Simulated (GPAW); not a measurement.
# MoPd (R-3m) in GPAW: single point with PBE

Aim: the single point of MoPd with PBE.

Everything below comes from runs of GPAW 26.7.0. Logs are shortened: lines on timing, memory, paths and dates and some standing lists are left out, and cuts for length are marked. The log counts tension as positive stress, the text compression.

### Step 1. The structure

Symmetry: R-3m, No. 166, trigonal system. The conventional cell has a = 2.775 Å, b = 2.775 Å, c = 13.934 Å, α = 90.00°, β = 90.00°, γ = 120.00°. Pd (site symmetry -3m) is surrounded by 6 Pd at 2.78 Å and 6 Mo at 2.82 Å. Around Mo (site symmetry -3m) lie 6 Mo at 2.78 Å and 6 Pd at 2.82 Å.

The cell comes from a database or a generator and needn't be the stable form of this composition.

### Step 2. Single point, PBE

run.py reads:

```python
from ase.dft.bandgap import bandgap
from ase.io import read, write
from ase.units import GPa
from gpaw import GPAW, PW

atoms = read('POSCAR')

calc = GPAW(mode=PW(450),
            xc='PBE',
            kpts={'size': (9, 9, 9), 'gamma': True},
            occupations={'name': 'fermi-dirac', 'width': 0.05},
            nbands=28,
            maxiter=120,
            txt='gpaw.txt')
atoms.calc = calc
energy = atoms.get_potential_energy()
forces = atoms.get_forces()
stress = atoms.get_stress()
calc.write('gs.gpw')
write('result.traj', atoms)
print(f'Energy: {energy:.6f} eV')
print('Forces (eV/A):')
print(forces.round(4))
print('Stress (GPa):', (stress / GPa).round(3))
print('Fermi level:', round(calc.get_fermi_level(), 4), 'eV')
print(f'Gap: {bandgap(calc)[0]:.4f} eV, direct: {bandgap(calc, direct=True)[0]:.4f} eV')
```

POSCAR reads:

```
MoPd
1.0
    1.3876679665      0.8011704740      4.6447711807
   -1.3876679665      0.8011704740      4.6447711807
    0.0000000000     -1.6023409480      4.6447711807
Pd Mo
1 1
Direct
    0.5000000000      0.5000000000      0.5000000000
    0.0000000000      0.0000000000      0.0000000000
```

Potentials or basis: GPAW PAW data sets (gpaw-data 1.2.1), pw.

Command:

```
$ OMP_NUM_THREADS=1 python run.py
```

gpaw.txt:

```text
__  _  _
 | _ |_)|_||  |
 |__||  | ||/\| - 26.7.0

Input parameters:
  mode=PW(ecut=450.00000000000006),
  kpts=MonkhorstPack(size=(9, 9, 9), gamma=True),
  maxiter=120,
  nbands=28,
  occupations=Occupations(name='fermi-dirac', width=0.05),
  xc=XC(name='PBE')

Diagonalizing LCAO Hamiltonian
Converting LCAO to pw mode

       Pd

       Mo

Atoms  # Å, Bohr magnetons
|   | symbol |        x |        y |        z |    initial magnetic moments |
|---|--------|----------|----------|----------|-----------------------------|
| 0 |     Pd | 0.000000 | 0.000000 | 6.967157 | ( 0.0000,  0.0000,  0.0000) |
| 1 |     Mo | 0.000000 | 0.000000 | 0.000000 | ( 0.0000,  0.0000,  0.0000) |

Unit cell  # Å
| periodic |         x |         y |        z |  lengths |    angles |
|----------|-----------|-----------|----------|----------|-----------|
|      yes |  1.387668 |  0.801170 | 4.644771 | 4.913389 | 32.810076 |
|      yes | -1.387668 |  0.801170 | 4.644771 | 4.913389 | 32.810076 |
|      yes |  0.000000 | -1.602341 | 4.644771 | 4.913389 | 32.810076 |

Number of symmetries: 12
Symmetry operations  # r_c * U_cc + t_c -> r_c
|    | kind |            matrix            |
|----|------|------------------------------|
|  0 |  E   |  1, 0, 0,  0, 1, 0,  0, 0, 1 |
|  1 |  σ   |  1, 0, 0,  0, 0, 1,  0, 1, 0 |
|  2 |  σ   |  0, 1, 0,  1, 0, 0,  0, 0, 1 |
|  3 |  C3  |  0, 1, 0,  0, 0, 1,  1, 0, 0 |
|  4 |  C3  |  0, 0, 1,  1, 0, 0,  0, 1, 0 |
|  5 |  σ   |  0, 0, 1,  0, 1, 0,  1, 0, 0 |
|  6 |  C2  |  0, 0,-1,  0,-1, 0, -1, 0, 0 |
|  7 |  S6  |  0, 0,-1, -1, 0, 0,  0,-1, 0 |
|  8 |  S6  |  0,-1, 0,  0, 0,-1, -1, 0, 0 |
|  9 |  C2  |  0,-1, 0, -1, 0, 0,  0, 0,-1 |
| 10 |  C2  | -1, 0, 0,  0, 0,-1,  0,-1, 0 |
| 11 |  i   | -1, 0, 0,  0,-1, 0,  0, 0,-1 |

BZ-sampling:
  Number of BZ points: 729
  Number of IBZ points: 85

  Monkhorst-Pack size: [9, 9, 9]
  Monkhorst-Pack shift: [0, 0, 0]

K-points  # in reciprocal-cell coordinates
|     |                                coordinates |     weight |
|-----|--------------------------------------------|------------|
|   0 | (  0.00000000,   0.00000000,   0.00000000) | 0.00137174 |
|   1 | (  0.11111111,   0.00000000,  -0.11111111) | 0.00823045 |
|   2 | (  0.11111111,   0.00000000,   0.00000000) | 0.00823045 |
|   3 | (  0.11111111,   0.11111111,  -0.11111111) | 0.00823045 |
|   4 | (  0.11111111,   0.11111111,   0.00000000) | 0.00823045 |
|   5 | (  0.11111111,   0.11111111,   0.11111111) | 0.00274348 |
|   6 | (  0.22222222,  -0.11111111,  -0.11111111) | 0.00823045 |
|   7 | (  0.22222222,   0.00000000,  -0.22222222) | 0.00823045 |
|   8 | (  0.22222222,   0.00000000,  -0.11111111) | 0.01646091 |
|   9 | (  0.22222222,   0.00000000,   0.00000000) | 0.00823045 |
| ... |                                            |            |
|  84 | (  0.44444444,   0.44444444,   0.44444444) | 0.00274348 |

Plane wave coefficients: 682
Cutoff: 450.00000000000006 eV

Spin-components: 1 (collinear spins)
Bands:           28
Projectors:      12
Spin-degeneracy: 2
Datatype:        complex128

Parallelization:
  kpt:    1
  domain: 1
  band:   1

Density:
  Valence electrons: 30.0
  Components: 1
  Grid points: [25 25 25]
  Charge: 0.0  # |e|

Potential:
  Grid points: [25 25 25]

species:
  Pd:
    name:    Palladium
    Z:       46.0
    valence: 16
    core:    30
    charge:  0.0  # [|e|]
    compensation charges:
      type: gauss
      rc: 0.38  # [Å]
      lmax: 2
    cutoffs:
      filter: 2.38  # [Å]
      core: 2.28  # [Å]
    projectors
    | kind |    occ | energy [eV] | rcut [Å] |
    |------|--------|-------------|----------|
    |   5s |  0.000 |      -3.315 |    1.228 |
    |   4p |  6.000 |     -51.209 |    1.360 |
    |   5p |  0.000 |      -0.314 |    1.360 |
    |   4d | 10.000 |      -4.047 |    1.228 |
    |    s |        |      23.896 |    1.228 |
    |    d |        |      23.165 |    1.228 |

    Using partial waves for Pd as LCAO basis

  Mo:
    name:    Molybdenum
    Z:       42.0
    valence: 14
    core:    28
    charge:  0.0  # [|e|]
    compensation charges:
      type: gauss
      rc: 0.38  # [Å]
      lmax: 2
    cutoffs:
      filter: 2.16  # [Å]
      core: 1.42  # [Å]
    projectors
    | kind |    occ | energy [eV] | rcut [Å] |
    |------|--------|-------------|----------|
    |   4s |  2.000 |     -64.307 |    1.238 |
    |   5s |  1.000 |      -4.084 |    1.238 |
    |   4p |  6.000 |     -38.491 |    1.296 |
    |   5p |  0.000 |      -1.044 |    1.296 |
    |   4d |  5.000 |      -3.754 |    1.296 |
    |    d |        |      23.458 |    1.296 |

    Using partial waves for Mo as LCAO basis

Reference energy: -247361.563350  # eV

eigensolver:
  PPCG
  Converge bands: occupied
  niter=2

density mixing:
  MSR1-Mixer
  Pratt-step length: 0.05
  Maximum mixing coefficient: 0.75
  Old densities: 10
  SVD Regularization: 0.005
  Good broyden scale: 1.0
  Trust region scale: 1.0
  Backstep threshold: 4.0
  History deletion threshold: 6.0
  Fourier metric: weight=20.0, sigma=0.015

occupation numbers:
  Fermi-Dirac:
    width: 0.0500  # eV

poisson solver:
  ecut: 3600.0000000000005  # eV

xc functional:
  name: PBE with 2 nearest neighbor stencil

convergence criteria:
- Maximum [total energy] change in last 3 cyles: 0.0005 eV / valence electron
- Maximum integral of absolute [dens]ity change: 0.0001 electrons / valence electron
- Maximum integral of absolute [eigenst]ate change: 4e-08 eV^2 / valence electron
maximum number of iterations: 120

SCF iterations
|iter     | |      energy | eigst |  dens |
|---------|-|-------------|-------|-------|
|iter:   1| |  -19.452349 | +0.29 |       |
|iter:   2| |  -16.705514 | -1.74 | -0.80 |
|iter:   3| |  -15.685649 | -1.99 | -0.99 |
|iter:   4| |  -15.033137 | -1.81 | -1.17 |
|iter:   5| |  -14.963063 | -2.56 | -1.60 |
|iter:   6| |  -14.951386 | -3.72 | -1.99 |
|iter:   7| |  -14.947448 | -3.81 | -2.20 |
|iter:   8| |  -14.946904c| -4.62 | -2.59 |
|iter:   9| |  -14.946898c| -6.36 | -3.58 |
|iter:  10| |  -14.946898c| -7.18 | -4.13c|
|iter:  11| |  -14.946897c| -7.66c| -4.73c|

Converged in 11 steps
Energy contributions relative to reference atoms: (reference = -247361.563350)

Energy contributions:
  Kinetic:         -20.335239
  Coulomb:           9.558214
  Zero:             -0.368444
  External:          0.000000
  Xc:               -3.792531
  Entropy:          -0.017795
  Spinorbit:         0.000000
  ----------------------------
  Free energy:     -14.955795
  Extrapolated:    -14.946897

dipole moment: (0.000000, -0.000000, -52.071898)  # |e|*Ang

Fermi level: 11.450
Eigenvalues  # (at kpt = [0.000, 0.000, 0.000])
| band index |      eig [eV] | occ [0-2] |
|------------|---------------|-----------|
|          0 |       -49.641 |     2.000 |
|        ... |               |           |
|          8 |         6.031 |     2.000 |
|          9 |         8.299 |     2.000 |
|         10 |         8.299 |     2.000 |
|         11 |         8.941 |     2.000 |
|         12 |         9.164 |     2.000 |
|         13 |         9.164 |     2.000 |
[... 8 lines left out ...]
|         22 |        31.092 |     0.000 |
|         23 |        31.092 |     0.000 |
|        ... |               |           |
|         27 |        36.103 |     0.000 |

No gap
No difference between direct/indirect transitions

Forces  # eV/Ang
|        x |       y |       z |
|----------|---------|---------|
| -0.00000 | 0.00000 | 0.00000 |  # Pd   0
| -0.00000 | 0.00000 | 0.00000 |  # Mo   1

Stress tensor  # eV/Ang^3
|        x |        y |        z |
|----------|----------|----------|
| 0.019345 | 0.000000 | 0.000000 |
| 0.000000 | 0.019345 | 0.000000 |
| 0.000000 | 0.000000 | 0.011747 |

# Writing to gs.gpw (mode='')
```

It took 37 s on 1 thread of Intel Xeon 6975P-C (Granite Rapids), shared host; peak memory 0.2 GiB.

Results:

```
Free energy            : -14.9558 eV
Pressure               : -2.7 GPa
Band gap on the k mesh : none (metal or under the smearing width)
```

Stress tensor (GPa, compression positive):
```
-3.10  0.00  0.00
 0.00 -3.10  0.00
 0.00  0.00 -1.88
```

Levels at points of the mesh, in eV from the Fermi level:
```
           k point  band 13  band 14  band 15  band 16  band 17  band 18
(0.00, 0.00, 0.00)    -2.29    -2.29    -0.07    -0.07     0.56     2.51
```

Caveat: the cutoff is short for stress and forces, so pressures can be off by a GPa or more; the program warned that so skewed a cell can give wrong results.
